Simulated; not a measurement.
Geometry optimisation, DFT PBE, scalar-relativistic, plane waves, PAW.

Input:

```yaml
crystal:
  lattice:
    - [5.79758, 0.0, 0.0]
    - [0.0, 5.67104, 0.0]
    - [0.0, 0.0, 17.184043]
  atoms:
    - { symbol: W, position: [0.0, 0.0, 0.05819352] }
    - { symbol: C, position: [0.0, 0.25, 0.1555872] }
    - { symbol: W, position: [0.25, 0.0, 0.20428404] }
    - { symbol: C, position: [0.25, 0.25, 0.30167772] }
    - { symbol: W, position: [0.0, 0.5, 0.05819352] }
    - { symbol: C, position: [0.0, 0.75, 0.1555872] }
    - { symbol: W, position: [0.25, 0.5, 0.20428404] }
    - { symbol: C, position: [0.25, 0.75, 0.30167772] }
    - { symbol: W, position: [0.5, 0.0, 0.05819352] }
    - { symbol: C, position: [0.5, 0.25, 0.1555872] }
    - { symbol: W, position: [0.75, 0.0, 0.20428404] }
    - { symbol: C, position: [0.75, 0.25, 0.30167772] }
    - { symbol: W, position: [0.5, 0.5, 0.05819352] }
    - { symbol: C, position: [0.5, 0.75, 0.1555872] }
    - { symbol: W, position: [0.75, 0.5, 0.20428404] }
    - { symbol: C, position: [0.75, 0.75, 0.30167772] }
    - { symbol: Si, position: [0.75, 0.5, 0.37616543] }
    - { symbol: H, position: [0.91666667, 0.91666667, 0.30109579] }
    - { symbol: H, position: [0.68061148, 0.26457014, 0.41648423] }
    - { symbol: H, position: [0.98412043, 0.5563337, 0.41648423] }
    - { symbol: H, position: [0.75, 0.5, 0.47393055] }
basis:
  ecutwfc: 420.0
kpoints:
  mp_grid: { grid: [4, 4, 1] }
hamiltonian:
  xc: pbe
  pseudopotentials: { kind: paw, paw: { folder: soft_1 } }
scf:
  occupations: { method: fermi_dirac, width: 0.05 }
  lower_state_search: "off"
relax:
  f_tol: 0.03
  max_steps: 60
  adjacent_minimum: "off"
  constraints: [{ sites: [0, 4, 8, 12] }]
```

Command:

```bash
$ dft run input.yaml --threads 4 --pin off --max-ram 10240MiB --backend cpu --events-out ev --progress --plain --runs-dir out
```

**Question.** Where does it end, and by what steps?

**Answer.** The run converged. Limits of this set-up: coarse k mesh, thin slab, slab without dipole correction, no dispersion correction for a molecule that may bind weakly, a typed lattice constant that wasn't relaxed here. After 23 steps the energy has fallen by 9.527 eV; H21 moved furthest, 2.06 Å. Parted: Si17–H19 (1.56 → 2.57 Å). Joined: C4–W11 (3.64 → 2.42 Å), C4–C12 (2.90 → 1.42 Å), C4–W15 (3.64 → 2.51 Å), C12–H19 (2.02 → 1.11 Å).

```json
{"step": "0", "energy less start (eV)": "0.0000", "largest force component (eV/Å)": "2.951", "accepted": "yes"}
{"step": "1", "energy less start (eV)": "-1.9679", "largest force component (eV/Å)": "1.765", "accepted": "yes"}
{"step": "2", "energy less start (eV)": "-3.0953", "largest force component (eV/Å)": "1.359", "accepted": "yes"}
{"step": "3", "energy less start (eV)": "-3.7620", "largest force component (eV/Å)": "1.994", "accepted": "yes"}
{"step": "4", "energy less start (eV)": "-4.4639", "largest force component (eV/Å)": "2.749", "accepted": "yes"}
{"step": "5", "energy less start (eV)": "-5.1639", "largest force component (eV/Å)": "1.644", "accepted": "yes"}
{"step": "6", "energy less start (eV)": "-5.6241", "largest force component (eV/Å)": "1.350", "accepted": "yes"}
{"step": "7", "energy less start (eV)": "-5.8882", "largest force component (eV/Å)": "1.388", "accepted": "yes"}
{"step": "8", "energy less start (eV)": "-6.1091", "largest force component (eV/Å)": "1.083", "accepted": "yes"}
{"step": "9", "energy less start (eV)": "-6.3412", "largest force component (eV/Å)": "0.692", "accepted": "yes"}
{"step": "10", "energy less start (eV)": "-6.6166", "largest force component (eV/Å)": "1.244", "accepted": "yes"}
{"step": "11", "energy less start (eV)": "-7.0559", "largest force component (eV/Å)": "2.040", "accepted": "yes"}
{"step": "12", "energy less start (eV)": "-7.7642", "largest force component (eV/Å)": "2.818", "accepted": "yes"}
{"step": "13", "energy less start (eV)": "-8.4824", "largest force component (eV/Å)": "2.786", "accepted": "yes"}
{"step": "14", "energy less start (eV)": "-8.6931", "largest force component (eV/Å)": "4.163", "accepted": "yes"}
{"step": "15", "energy less start (eV)": "-9.1469", "largest force component (eV/Å)": "0.625", "accepted": "yes"}
{"step": "16", "energy less start (eV)": "-9.3265", "largest force component (eV/Å)": "0.416", "accepted": "yes"}
{"step": "17", "energy less start (eV)": "-9.4252", "largest force component (eV/Å)": "0.364", "accepted": "yes"}
{"step": "18", "energy less start (eV)": "-9.4771", "largest force component (eV/Å)": "0.266", "accepted": "yes"}
{"step": "19", "energy less start (eV)": "-9.5064", "largest force component (eV/Å)": "0.158", "accepted": "yes"}
{"step": "20", "energy less start (eV)": "-9.5213", "largest force component (eV/Å)": "0.145", "accepted": "yes"}
{"step": "21", "energy less start (eV)": "-9.4410", "largest force component (eV/Å)": "0.722", "accepted": "no"}
{"step": "22", "energy less start (eV)": "-9.5266", "largest force component (eV/Å)": "0.048", "accepted": "yes"}
{"step": "23", "energy less start (eV)": "-9.5271", "largest force component (eV/Å)": "0.026", "accepted": "yes"}
```

```xyz
21
Lattice="5.7976 0.0000 0.0000 0.0000 5.6710 0.0000 0.0000 0.0000 17.1840" Properties=species:S:1:pos:R:3
W 0.000 0.000 1.000
C 0.041 1.413 2.682
W 1.465 -0.026 3.483
C 2.661 1.375 4.546
W 0.000 2.836 1.000
C -0.077 4.262 2.550
W 1.475 2.848 3.493
C 1.281 4.228 4.897
W 2.899 0.000 1.000
C 2.996 1.421 2.463
W 4.344 0.008 3.461
C 3.863 1.516 5.286
W 2.899 2.836 1.000
C 2.876 4.256 2.549
W 4.374 2.849 3.451
C 4.431 4.285 5.048
Si 3.951 3.102 6.347
H 5.504 4.468 5.401
H 4.304 0.624 5.772
H 5.058 2.917 7.335
H 2.644 3.223 7.062
```

Whether the end is a true minimum wasn't checked by a vibrational analysis.

The run took 3.8 min on 4 threads of Arm Neoverse V1 (shared host), peak memory 1.5 GiB.
